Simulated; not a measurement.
# MnS (Fm-3m): how the settings move a single-point run, part 2 of 2

Aim: see which settings change the result for MnS (Fm-3m), by how much, and at what cost.

Reference level DFT PBE, scalar-relativistic, plane waves, PAW.

### Step 5. Changing settings: symmetry.detect false, mp_grid.grid [4, 4, 4]

File input.yaml:

```yaml
crystal:
  lattice:
    - [0.0, 2.6122498864, 2.6122498864]
    - [2.6122498864, 0.0, 2.6122498864]
    - [2.6122498864, 2.6122498864, 0.0]
  atoms:
    - { symbol: Mn, position: [0.0, 0.0, 0.0], spin: 5.0 }
    - { symbol: S, position: [0.5, 0.5, 0.5] }
  symmetry: { detect: false }
basis:
  ecutwfc: 420
  ecutrho_ratio: 4
kpoints:
  mp_grid: { grid: [4, 4, 4] }
hamiltonian:
  xc: pbe
scf:
  occupations: { method: gaussian, width: 0.05 }
output:
  forces: true
  stress: true
magnetization:
  spin_polarized: true
```

Launch:

```console
$ dft run input.yaml --threads 4 --pin off --max-ram 8192MiB --backend cpu --events-out ev --progress --plain --runs-dir out
```

The program printed:

```text
Warning: RAYON_NUM_THREADS=4 ignored (pool sized by the plan → 4); use --threads N
Engine: dft, aarch64-unknown-linux-gnu
Pseudopotentials: kind: paw
Pseudopotential: Mn, paw, valence charge 15, recommended cutoff 420 eV (normal), Mn.paw
Pseudopotential: S, paw, valence charge 6, recommended cutoff 420 eV (normal), S.paw
Functional definition: PBE
  parameter kappa = 0.804
  parameter beta = 0.06672455060314922
  exchange = pbe_x(kappa = kappa, mu = beta*pi^2/3)
  correlation = pbe_c(beta = beta)
Crystal: 2 atoms, lattice volume = 35.651 Å³
Basis set: ecut = 420 eV, 725 PW (Γ), exchange–correlation on 50×50×50 points (8 copies of the dense FFT grid, shifted against one another)
Bands: 17, of which v1, the nominal top of the filled ones, is band 11 counted from 1 (10 counted from 0)
Symmetry: 1 space group operations
k-points: 36 of 64 (time reversal used)
Non-local potential: Mn, projectors of the file, l = 0: 3, l = 1: 2, l = 2: 3, l = 3: 1
Non-local potential: S, projectors of the file, l = 0: 2, l = 1: 2, l = 2: 2
PAW form: soft (Blöchl's): semilocal exchange-correlation on the pseudo side does not see the compensation charge
PAW one-centre angular grid: Mn, 590 points (default); XC on 64 Gauss nodes
PAW one-centre angular grid: S, 110 points (default); XC on 64 Gauss nodes
Initial density: superposition of atomic densities (chi_scale 0.1, normalization cell, long waves kept (reshape's long-wave potential 0.00 eV rms))
Starting moments: Σ|m| = 5 μB on 1 of 2 sites
Initial wavefunctions: pseudopotential atomic-orbital guess
Functional: x = pbe(κ = 0.804, μ = 0.2195149727645171), c = pbe(β = 0.06672455060314922)
SCF iter   1: F=—  HF=-4801.766271 eV  |F-HF|=—  |Δ(HF+E_count)|=         —  Δρ=5.42e-2 (↑3.22e-2 ↓5.42e-2)  dr2=2.10e0  dr2_m=7.32e-2  M=4.569 μB ∫|m|=4.569 μB  β_m=0.30  ethr=3.10e-3  ⟨swp⟩=4.1  Hψ=5670  notcnv=0
Mixer restart at iter 1: flushing history
preconditioner: auto → Kerker (q_TF=auto, 2.498 Å⁻¹)  [metal: Δε(μ)=0.049 eV  Ē_g=9.407 eV  σ=0.050 eV  W_gap=0.43  n_scr=14 (ndim 8)  ℏωp=22.4 eV  f_vac=0.000  D(μ)=4.07/eV (n_scr^D=58)]
spin=Collinear: Kerker preconditioning applied to the charge; magnetization (m = ρ↑ − ρ↓) channel mixes plain (no charge-response kernel on spin).
SCF iter   2: F=—  HF=-4801.746661 eV  |F-HF|=—  |Δ(HF+E_count)|=   1.96e-2  Δρ=2.93e-2 (↑1.17e-2 ↓2.93e-2)  dr2=5.16e-1  dr2_m=3.75e-2  M=4.686 μB ∫|m|=4.686 μB  β_m=0.42  ethr=3.10e-3  ⟨swp⟩=2.4  Hψ=2526  notcnv=0  defer=118
preconditioner: auto → none  [insulator: Δε(μ)=0.051 eV  Ē_g=9.476 eV  σ=0.050 eV  W_gap=0.52  n_scr=14 (ndim 8)  ℏωp=22.4 eV  f_vac=0.000  D(μ)=1.98/eV (n_scr^D=14)  ε∞_Penn≈6.6]
SCF iter   3: F=—  HF=-4801.811468 eV  |F-HF|=—  |Δ(HF+E_count)|=   6.48e-2  Δρ=1.05e-2 (↑7.93e-3 ↓1.05e-2)  dr2=2.85e-2  dr2_m=2.05e-2  M=4.711 μB ∫|m|=4.711 μB  β_m=0.71  ethr=2.46e-3  ⟨swp⟩=2.4  Hψ=2060  notcnv=0  defer=118
SCF iter   4: F=—  HF=-4801.814275 eV  |F-HF|=—  |Δ(HF+E_count)|=         —  Δρ=2.26e-3 (↑1.59e-3 ↓2.26e-3)  dr2=5.09e-3  dr2_m=4.83e-4  M=4.718 μB ∫|m|=4.718 μB  β_m=0.71  ethr=1.36e-4  ⟨swp⟩=2.2  Hψ=2290  notcnv=0  defer=121
Mixer restart at iter 4: flushing history
SCF iter   5: F=—  HF=-4801.814879 eV  |F-HF|=—  |Δ(HF+E_count)|=   6.04e-4  Δρ=2.15e-3 (↑2.15e-3 ↓6.82e-4)  dr2=2.16e-3  dr2_m=3.01e-4  M=4.718 μB ∫|m|=4.718 μB  β_m=0.62  ethr=2.42e-5  ⟨swp⟩=2.0  Hψ=2088  notcnv=0  defer=121
SCF iter   6: F=—  HF=-4801.814256 eV  |F-HF|=—  |Δ(HF+E_count)|=   6.23e-4  Δρ=7.30e-4 (↑6.97e-4 ↓7.30e-4)  dr2=5.43e-4  dr2_m=7.13e-6  M=4.718 μB ∫|m|=4.718 μB  β_m=0.55  ethr=1.03e-5  ⟨swp⟩=2.0  Hψ=2237  notcnv=0  defer=121
SCF iter   7: F=—  HF=-4801.814149 eV  |F-HF|=—  |Δ(HF+E_count)|=   1.06e-4  Δρ=2.28e-4 (↑8.65e-5 ↓2.28e-4)  dr2=2.18e-5  dr2_m=5.04e-6  M=4.718 μB ∫|m|=4.718 μB  β_m=0.62  ethr=2.59e-6  ⟨swp⟩=2.1  Hψ=1639  notcnv=0  defer=121
SCF iter   8: F=—  HF=-4801.814160 eV  |F-HF|=—  |Δ(HF+E_count)|=   1.01e-5  Δρ=4.22e-5 (↑1.94e-5 ↓4.22e-5)  dr2=4.34e-7  dr2_m=2.75e-7  M=4.718 μB ∫|m|=4.718 μB  β_m=0.78  ethr=1.04e-7  ⟨swp⟩=2.1  Hψ=1578  notcnv=0  defer=121
SCF iter   9: F=—  HF=-4801.814160 eV  |F-HF|=—  |Δ(HF+E_count)|=   1.94e-7  Δρ=4.98e-6 (↑1.56e-6 ↓4.98e-6)  dr2=5.71e-9  dr2_m=3.12e-9  M=4.718 μB ∫|m|=4.718 μB  β_m=0.83  ethr=2.06e-9  ⟨swp⟩=2.0  Hψ=1644  notcnv=0  defer=121
SCF iter  10: F=-4801.814160 eV  HF=-4801.814160 eV  |F-HF|=1.00e-11  |Δ(HF+E_count)|=   2.62e-9  Δρ=1.71e-7 (↑1.03e-7 ↓1.71e-7)  dr2=3.04e-12  dr2_m=4.88e-12  M=4.718 μB ∫|m|=4.718 μB  ethr=2.72e-11  ⟨swp⟩=2.0  Hψ=3383  notcnv=0
SCF 1 converged in 10 iterations: F = -4801.814160 eV  dr2 = 3.04e-12
SCF converged after 10 iterations
Magnetization: 4.7184 μB (12.8592 up, 8.1408 down)
Absolute magnetization: 4.7184 μB (∫|ρ↑−ρ↓|, with the PAW one-centre terms)
Spin contamination: 0.0284 ħ² per cell (⟨S²⟩ above its minimum at these occupations)
Per-site moments (μB) at R_I (Å): [(4.219579281670652, 1.07755307814), (0.1557974696432938, 1.07755307814)]
Free energy (F): -4801.814160 eV
Harris-Foulkes:  -4801.814160 eV  (|F-HF|=1.00e-11)
Internal energy: -4801.813112 eV  (E = F + TS)
E sigma→0 (E₀):  -4801.813636 eV
Entropy (-TS):   -0.001047 eV (-0.524 meV/atom)
Fermi energy:    10.435136 eV
--- Per-component energies (eV) ---
  E_band       = -299.899295
  E_kinetic    = 405.749706
  E_local      = -2464.347268  (includes V_loc(G=0)·N_el)
  E_nonlocal   = 280.903503
  E_hartree    = 1010.698796
  E_xc         = -207.830910
  E_vxc        = -228.974272  (∫ρ·V_xc dr)
  E_paw        = -1907.584084  (= ΣΔE_a)
  E_vpaw       = -314.628625  (= ΣTr[D̂ρ^β])
  E_aug_tail   = -0.000008  (compensation charges beyond the density's cutoff)
  E_ewald      = -1919.402847
  E_smearing   = -0.001047  (= −TS)
  E_closure    = 0.000000  (closes the sum)
  Σ components = -4801.814160   (vs F -4801.814160, Δ=0.00e0)
--- Forces (eV/Å), atoms counted from 1 ---
  atom   1  Mn     0.00000004     0.00000001     0.00000006
  atom   2  S     -0.00000002     0.00000002    -0.00000004
  max |Σ_I F_I| component: 3.58e-8 eV/Å
--- Stress (GPa, compression-positive) ---
       -3.511016       0.000000      -0.000000
        0.000000      -3.511016       0.000000
       -0.000000       0.000000      -3.511016
  P = ⅓ Tr σ = -3.5110 GPa (-35.110 kbar)
```

Wall time 1.8 s (4 threads of Arm Neoverse V1, shared host); peak memory 0.33 GiB.

Changing the use of symmetry and k-point mesh moves the energy by +4.9 meV/atom, and the pressure goes from -3.9 to -3.5 GPa. Sampling errors of the energy have no fixed sign. The other settings changed steer the path, not the converged energy, so the shift is the mesh's. The variant is not converged in its settings.

### Step 6. All runs together

This closing draws on all 2 parts.

```csv
run,ending,energy change,pressure (GPa),gap (eV),abs. moment (μB),force (eV/Å),cycles,time
reference,converged,0,-3.9,0.00,4.69,0.00,11,1.8 s
1: xc r2scan,converged,not comparable,-0.3,0.00,4.98,0.00,13,2.7 s
"2: mp_grid.grid [4, 4, 4]",converged,+4.9 meV/atom,-3.5,0.00,4.72,0.00,11,0.76 s
"3: symmetry.detect false, mp_grid.grid [4, 4, 4]",converged,+4.9 meV/atom,-3.5,0.00,4.72,0.00,10,1.8 s
```

Times don't compare one to one where runs were asked for different outputs or read a saved state (see the inputs); cycles may leave out searches for a lower state.

Residual by cycle in the longest SCF loop of each run; runs are numbered as in the table. The quantity is the density residual dr2, in eV.

```csv
cycle,reference,run 1,run 2,run 3
1,2.04,1.59,2.1,2.1
2,0.0673,0.171,0.516,0.516
3,0.0452,0.0373,0.0426,0.0285
4,0.00291,0.028,0.0181,0.00509
5,4.2e-4,0.00603,1.4e-4,0.00216
6,1.4e-4,0.00285,1.6e-5,5.4e-4
8,5.6e-6,1.1e-4,5.4e-6,4.3e-7
9,1.1e-6,9.2e-6,1.3e-7,5.7e-9
10,7.7e-8,3.0e-6,2.4e-10,3.0e-12
11,5.5e-8,4.7e-8,4.0e-10,-
12,-,4.8e-9,-,-
13,-,2.6e-9,-,-
```

**Reading.** Of the converged runs whose energies compare with the reference's, «mp_grid.grid [4, 4, 4]» moves the energy most (+4.9 meV/atom). Run 1 ran under the cutoff that the potentials recommend, as the log warns, so basis error is mixed into its values.
